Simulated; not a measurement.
# C3H6AlF: one molecule under many settings

How do the results and run time of C3H6AlF respond when the settings are drawn wide?

Computed with an electronic-structure code, Gaussian basis. Level: the settings change from run to run.

### 1 The geometry

The geometry comes from an earlier relaxation with PBE0-D4 in a triple-zeta def2 set; it is a stationary point, not always the lowest conformer.

SMILES `F[CH2][Al]1[CH2][CH2]1`, 11 atoms, charge 0, spin multiplicity 1.

Atoms are counted from 1 here; the program's logs count them from 0.

Bond lengths: F1–C2 1.489 Å, C2–Al3 1.933 Å, C2–H6 1.088 Å, C2–H7 1.088 Å, Al3–C4 1.898 Å, Al3–C5 1.898 Å, C4–C5 1.599 Å, C4–H8 1.089 Å, C4–H9 1.089 Å, C5–H10 1.089 Å, C5–H11 1.089 Å. Angles: F1–C2–Al3 74.2°, F1–C2–H6 106.2°, F1–C2–H7 106.2°, Al3–C2–H6 123.3°, Al3–C2–H7 123.3°, H6–C2–H7 111.2°, C2–Al3–C4 154.9°, C2–Al3–C5 154.9°, C4–Al3–C5 49.8°, Al3–C4–C5 65.1°, Al3–C4–H8 122.7°, Al3–C4–H9 122.2°, C5–C4–H8 114.3°, C5–C4–H9 114.2°, H8–C4–H9 109.9°, Al3–C5–C4 65.1°, Al3–C5–H10 122.6°, Al3–C5–H11 122.4° and more.

### 2 wB97X-V/cc-pVTZ-DK

This run has unrestricted orbitals, density fitting with def2-universal-jkfit, high accuracy.

in.yaml reads:

```yaml
crystal:
  periodic: [false, false, false]
  atoms:
    - {symbol: F, position_ang: [-1.155763, 1.875087, -0.363274]}
    - {symbol: C, position_ang: [0.165836, 2.239089, 0.217450]}
    - {symbol: Al, position_ang: [0.162095, 0.310861, 0.088421]}
    - {symbol: C, position_ang: [-0.244653, -1.449227, 0.670135]}
    - {symbol: C, position_ang: [0.375895, -1.352234, -0.800459]}
    - {symbol: H, position_ang: [-0.046044, 2.776027, 1.139580]}
    - {symbol: H, position_ang: [0.649619, 2.885228, -0.511927]}
    - {symbol: H, position_ang: [0.374927, -1.992091, 1.382119]}
    - {symbol: H, position_ang: [-1.264239, -1.829993, 0.700131]}
    - {symbol: H, position_ang: [1.343660, -1.839069, -0.909987]}
    - {symbol: H, position_ang: [-0.295931, -1.680578, -1.591787]}
basis:
  gaussian: {orbitals: cc-pVTZ-DK, fitting: {mean_field: def2-universal-jkfit}}
magnetization: {spin_polarized: true, initial_magnetization: 0}
hamiltonian: {xc: {name: wB97X-V}}
accuracy: high
output: {forces: true}
```

On the command line:

```console
dft run in.yaml --threads 4 --pin off --events-out ev --progress --plain --max-ram 10444MiB
```

Standard output, shortened:

```text
Functional definition: wB97X-V
  name "wB97X-V"
  cite "Mardirossian & Head-Gordon, Phys. Chem. Chem. Phys. 16, 9904 (2014) doi:10.1039/C3CP54374A"
  cite "Becke, J. Chem. Phys. 107, 8554 (1997) doi:10.1063/1.475007"
  cite "Vydrov & Van Voorhis, J. Chem. Phys. 133, 244103 (2010) doi:10.1063/1.3521275"
[...]
      + integral(e_c_pw_opposite_spin*poly(b97_u_opposite, cos0, cos1)) + vv10(b, c)
538 factors; integrals over basis functions are off by at most 9.2e-1 eV
538 factors; integrals over basis functions are off by at most 4.3e-6 eV
[...]
mean field -12535.57908051 eV, -460.6740342881 hartree, gradient 3.0e-8 eV, S^2 0.000000; 0 other end points of the search recorded, 0 dependent functions left out
[...]
reference -12535.57908029 eV, -460.6740342798 hartree; 23, 23 occupied and 215, 215 virtual orbitals, 538 factors
Total energy: -12535.57908029 eV, -460.6740342798 hartree
Relativity: scalar
Atom 0 at    -1.155763     1.875087    -0.363274 Å, force    -0.192595    -0.045599    -0.084295 eV/Å
Atom 1 at     0.165836     2.239089     0.217450 Å, force     0.198929     0.107625     0.090831 eV/Å
Atom 2 at     0.162095     0.310861     0.088421 Å, force    -0.012042     0.035397    -0.002374 eV/Å
Atom 3 at    -0.244653    -1.449227     0.670135 Å, force    -0.067333    -0.029375     0.169614 eV/Å
Atom 4 at     0.375895    -1.352234    -0.800459 Å, force     0.077552    -0.006207    -0.168765 eV/Å
Atom 5 at    -0.046044     2.776027     1.139580 Å, force     0.002278     0.006871    -0.007602 eV/Å
Atom 6 at     0.649619     2.885228    -0.511927 Å, force    -0.004397     0.005730     0.007689 eV/Å
Atom 7 at     0.374927    -1.992091     1.382119 Å, force     0.006465    -0.020958    -0.010445 eV/Å
Atom 8 at    -1.264239    -1.829993     0.700131 Å, force     0.000584    -0.014750    -0.010626 eV/Å
Atom 9 at     1.343660    -1.839069    -0.909987 Å, force    -0.002241    -0.022951     0.009358 eV/Å
Atom 10 at    -0.295931    -1.680578    -1.591787 Å, force    -0.007200    -0.015782     0.006614 eV/Å
Dipole moment:     0.221430     0.482587     0.125074 e Å
```

Wall time 26 s (4 threads of Intel Xeon Platinum 8488C, shared host); peak memory 1.2 GiB.

Largest force 0.244 eV/Å, dipole 2.62 D, ⟨S²⟩ 0.000.

### 3 B3LYP/pcseg-2

Options: high accuracy, the search for lower states set to full.

in.yaml, as its differences from that of step 2:

```diff
@@ -15,6 +15,6 @@
 basis:
-  gaussian: {orbitals: cc-pVTZ-DK, fitting: {mean_field: def2-universal-jkfit}}
-magnetization: {spin_polarized: true, initial_magnetization: 0}
-hamiltonian: {xc: {name: wB97X-V}}
+  gaussian: {orbitals: pcseg-2}
+hamiltonian: {xc: {name: B3LYP}}
 accuracy: high
+scf: {lower_state_search: full}
 output: {forces: true}
```

The command is unchanged.

Standard output, shortened:

```text
Functional definition: B3LYP
  name "B3LYP"
  cite "Stephens, Devlin, Chabalowski & Frisch, J. Phys. Chem. 98, 11623 (1994) doi:10.1021/j100096a001"
  cite "Becke, Phys. Rev. A 38, 3098 (1988) doi:10.1103/PhysRevA.38.3098"
  cite "Lee, Yang & Parr, Phys. Rev. B 37, 785 (1988) doi:10.1103/PhysRevB.37.785"
  cite "Vosko, Wilk & Nusair, Can. J. Phys. 58, 1200 (1980) doi:10.1139/p80-159"
[...]
4444 factors; integrals over basis functions are off by at most 2.8e-8 eV
[...]
mean field -12524.03914225 eV, -460.2499493791 hartree, gradient 3.2e-8 eV, S^2 0.000000; 2 other end points of the search recorded, 0 dependent functions left out
[...]
reference -12524.03919206 eV, -460.2499512094 hartree; 23, 23 occupied and 215, 215 virtual orbitals, 4444 factors
Total energy: -12524.03919206 eV, -460.2499512094 hartree
Atom 0 at    -1.155763     1.875087    -0.363274 Å, force    -0.374547    -0.078079    -0.163079 eV/Å
Atom 1 at     0.165836     2.239089     0.217450 Å, force     0.375198     0.235051     0.173506 eV/Å
Atom 2 at     0.162095     0.310861     0.088421 Å, force     0.013220     0.008893     0.006529 eV/Å
Atom 3 at    -0.244653    -1.449227     0.670135 Å, force    -0.112984    -0.103758     0.251805 eV/Å
Atom 4 at     0.375895    -1.352234    -0.800459 Å, force     0.108230    -0.068799    -0.266340 eV/Å
Atom 5 at    -0.046044     2.776027     1.139580 Å, force     0.023533    -0.021654    -0.077576 eV/Å
Atom 6 at     0.649619     2.885228    -0.511927 Å, force    -0.038054    -0.031414     0.068092 eV/Å
Atom 7 at     0.374927    -1.992091     1.382119 Å, force    -0.048633     0.019211    -0.035198 eV/Å
Atom 8 at    -1.264239    -1.829993     0.700131 Å, force     0.062164     0.012552     0.014432 eV/Å
Atom 9 at     1.343660    -1.839069    -0.909987 Å, force    -0.060415     0.016686    -0.008475 eV/Å
Atom 10 at    -0.295931    -1.680578    -1.591787 Å, force     0.052287     0.011311     0.036305 eV/Å
Dipole moment:     0.237109     0.452340     0.129674 e Å
```

Run time: 17 s. Hardware: 4 threads of Intel Xeon Platinum 8488C, shared host; peak memory 1.6 GiB.

Largest force 0.476 eV/Å, dipole 2.53 D.

### 4 rPW86-PBE/aug-pcseg-2

Set apart from the defaults: atoms shaken by 0.15 Å.

in.yaml reads:

```yaml
crystal:
  periodic: [false, false, false]
  atoms:
    - {symbol: F, position_ang: [-1.088318, 2.183212, -0.346639]}
    - {symbol: C, position_ang: [0.006274, 2.142754, 0.132467]}
    - {symbol: Al, position_ang: [0.485345, 0.210165, -0.003110]}
    - {symbol: C, position_ang: [-0.363209, -1.361537, 0.537763]}
    - {symbol: C, position_ang: [0.286807, -1.451706, -0.821088]}
    - {symbol: H, position_ang: [-0.000890, 2.675504, 1.128993]}
    - {symbol: H, position_ang: [0.687901, 2.786251, -0.692986]}
    - {symbol: H, position_ang: [0.066719, -2.159371, 1.345041]}
    - {symbol: H, position_ang: [-1.093739, -1.688718, 0.477374]}
    - {symbol: H, position_ang: [1.394007, -1.937497, -0.574107]}
    - {symbol: H, position_ang: [-0.578071, -1.905352, -1.222191]}
basis:
  gaussian: {orbitals: aug-pcseg-2}
hamiltonian: {xc: {name: rPW86-PBE}}
output: {forces: true}
```

Launched as before.

Standard output, shortened:

```text
Functional definition: rPW86-PBE
  name "rPW86-PBE"
  cite "Murray, Lee & Langreth, J. Chem. Theory Comput. 5, 2754 (2009) doi:10.1021/ct900365q"
  cite "Perdew, Burke & Ernzerhof, Phys. Rev. Lett. 77, 3865 (1996) doi:10.1103/PhysRevLett.77.3865"
  parent pbe
[...]
1485 factors; their error is unknown
[...]
mean field -12536.78532602 eV, -460.7183629928 hartree, gradient 4.8e-5 eV, S^2 0.000000; 0 other end points of the search recorded, 0 dependent functions left out
[...]
reference -12536.78550824 eV, -460.7183696895 hartree; 23, 23 occupied and 349, 349 virtual orbitals, 1485 factors
Total energy: -12536.78550824 eV, -460.7183696895 hartree
Atom 0 at    -1.088318     2.183212    -0.346639 Å, force   -11.947210    -0.166519    -4.579385 eV/Å
Atom 1 at     0.006274     2.142754     0.132467 Å, force    11.837609     2.375418     2.477115 eV/Å
Atom 2 at     0.485345     0.210165    -0.003110 Å, force    -0.707425     0.848701     0.436990 eV/Å
Atom 3 at    -0.363209    -1.361537     0.537763 Å, force    21.068026     6.501966     6.582808 eV/Å
Atom 4 at     0.286807    -1.451706    -0.821088 Å, force     3.906435    -0.935454     0.489871 eV/Å
Atom 5 at    -0.000890     2.675504     1.128993 Å, force     0.715283    -0.461339    -0.505029 eV/Å
Atom 6 at     0.687901     2.786251    -0.692986 Å, force    -0.477664    -1.059585     2.269936 eV/Å
Atom 7 at     0.066719    -2.159371     1.345041 Å, force    -0.277317     1.803016    -1.275827 eV/Å
Atom 8 at    -1.093739    -1.688718     0.477374 Å, force   -21.902291    -8.178789    -1.480449 eV/Å
Atom 9 at     1.394007    -1.937497    -0.574107 Å, force    -2.619721     0.261227    -1.752584 eV/Å
Atom 10 at    -0.578071    -1.905352    -1.222191 Å, force     0.404276    -0.988642    -2.663447 eV/Å
Dipole moment:     0.312181     0.269954     0.104086 e Å
```

Wall time 9 s (4 threads of Intel Xeon Platinum 8488C, shared host); peak memory 0.7 GiB.

Largest force 23.426 eV/Å, dipole 2.04 D.

### 5 wB97X/6-31G*

Options: charge -1, multiplicity 2, restricted open-shell orbitals, density fitting with def2-universal-jkfit, a point charge of 2.00 e beside it, the search for lower states set to light.

in.yaml reads:

```yaml
crystal:
  periodic: [false, false, false]
  atoms:
    - {symbol: F, position_ang: [-1.155763, 1.875087, -0.363274]}
    - {symbol: C, position_ang: [0.165836, 2.239089, 0.217450]}
    - {symbol: Al, position_ang: [0.162095, 0.310861, 0.088421]}
    - {symbol: C, position_ang: [-0.244653, -1.449227, 0.670135]}
    - {symbol: C, position_ang: [0.375895, -1.352234, -0.800459]}
    - {symbol: H, position_ang: [-0.046044, 2.776027, 1.139580]}
    - {symbol: H, position_ang: [0.649619, 2.885228, -0.511927]}
    - {symbol: H, position_ang: [0.374927, -1.992091, 1.382119]}
    - {symbol: H, position_ang: [-1.264239, -1.829993, 0.700131]}
    - {symbol: H, position_ang: [1.343660, -1.839069, -0.909987]}
    - {symbol: H, position_ang: [-0.295931, -1.680578, -1.591787]}
basis:
  gaussian: {orbitals: "6-31G*", fitting: {mean_field: def2-universal-jkfit}, point_charges: [{charge: 2.00, position_ang: [3.871, 0.669, 0.110]}]}
total_charge: -1
magnetization: {spin_polarized: false, initial_magnetization: 1}
hamiltonian: {xc: {name: wB97X}}
scf: {lower_state_search: light}
output: {forces: true}
```

The command is unchanged.

Standard output, shortened:

```text
Functional definition: wB97X
  name "wB97X"
  cite "Chai & Head-Gordon, J. Chem. Phys. 128, 084106 (2008) doi:10.1063/1.2834918"
  cite "Becke, J. Chem. Phys. 107, 8554 (1997) doi:10.1063/1.475007"
[...]
  # The coefficients of nought are those of the uniform gas.
[...]
      + exact_x_lr(omega)
[...]
      + integral(e_c_pw_opposite_spin*poly(b97_u_opposite, 1, cos1, cos2, cos3, cos4))
538 factors; integrals over basis functions are off by at most 5.4e-2 eV
538 factors; integrals over basis functions are off by at most 3.8e-7 eV
[...]
mean field -12527.42959352 eV, -460.3745461651 hartree, gradient 4.3e-5 eV, S^2 0.750000; 0 other end points of the search recorded, 0 dependent functions left out
[...]
reference -12527.42957093 eV, -460.3745453350 hartree; 24, 23 occupied and 67, 68 virtual orbitals, 538 factors
Total energy: -12527.42957093 eV, -460.3745453350 hartree
[...]
Atom 1 at     0.165836     2.239089     0.217450 Å, force    -0.273922     0.011587     0.097615 eV/Å
Atom 2 at     0.162095     0.310861     0.088421 Å, force     4.895450     1.187429     0.694508 eV/Å
Atom 3 at    -0.244653    -1.449227     0.670135 Å, force     0.032616     0.007199    -0.288120 eV/Å
Atom 4 at     0.375895    -1.352234    -0.800459 Å, force    -0.018551    -0.522961    -0.047472 eV/Å
Atom 5 at    -0.046044     2.776027     1.139580 Å, force     0.036657     0.080407     0.110726 eV/Å
Atom 6 at     0.649619     2.885228    -0.511927 Å, force    -0.011291     0.125644    -0.168355 eV/Å
Atom 7 at     0.374927    -1.992091     1.382119 Å, force     0.128115     0.084599     0.092627 eV/Å
Atom 8 at    -1.264239    -1.829993     0.700131 Å, force    -0.054982    -0.029126    -0.161802 eV/Å
Atom 9 at     1.343660    -1.839069    -0.909987 Å, force     0.021959    -0.179504    -0.049755 eV/Å
Atom 10 at    -0.295931    -1.680578    -1.591787 Å, force    -0.046758    -0.008881    -0.088656 eV/Å
Dipole moment:    -1.873711     0.233252    -0.110605 e Å
```

It took 4.1 s on 4 threads of Intel Xeon Platinum 8488C, shared host; peak memory 0.41 GiB.

Largest force 5.085 eV/Å.

(Part 1 of 2 ends here.)
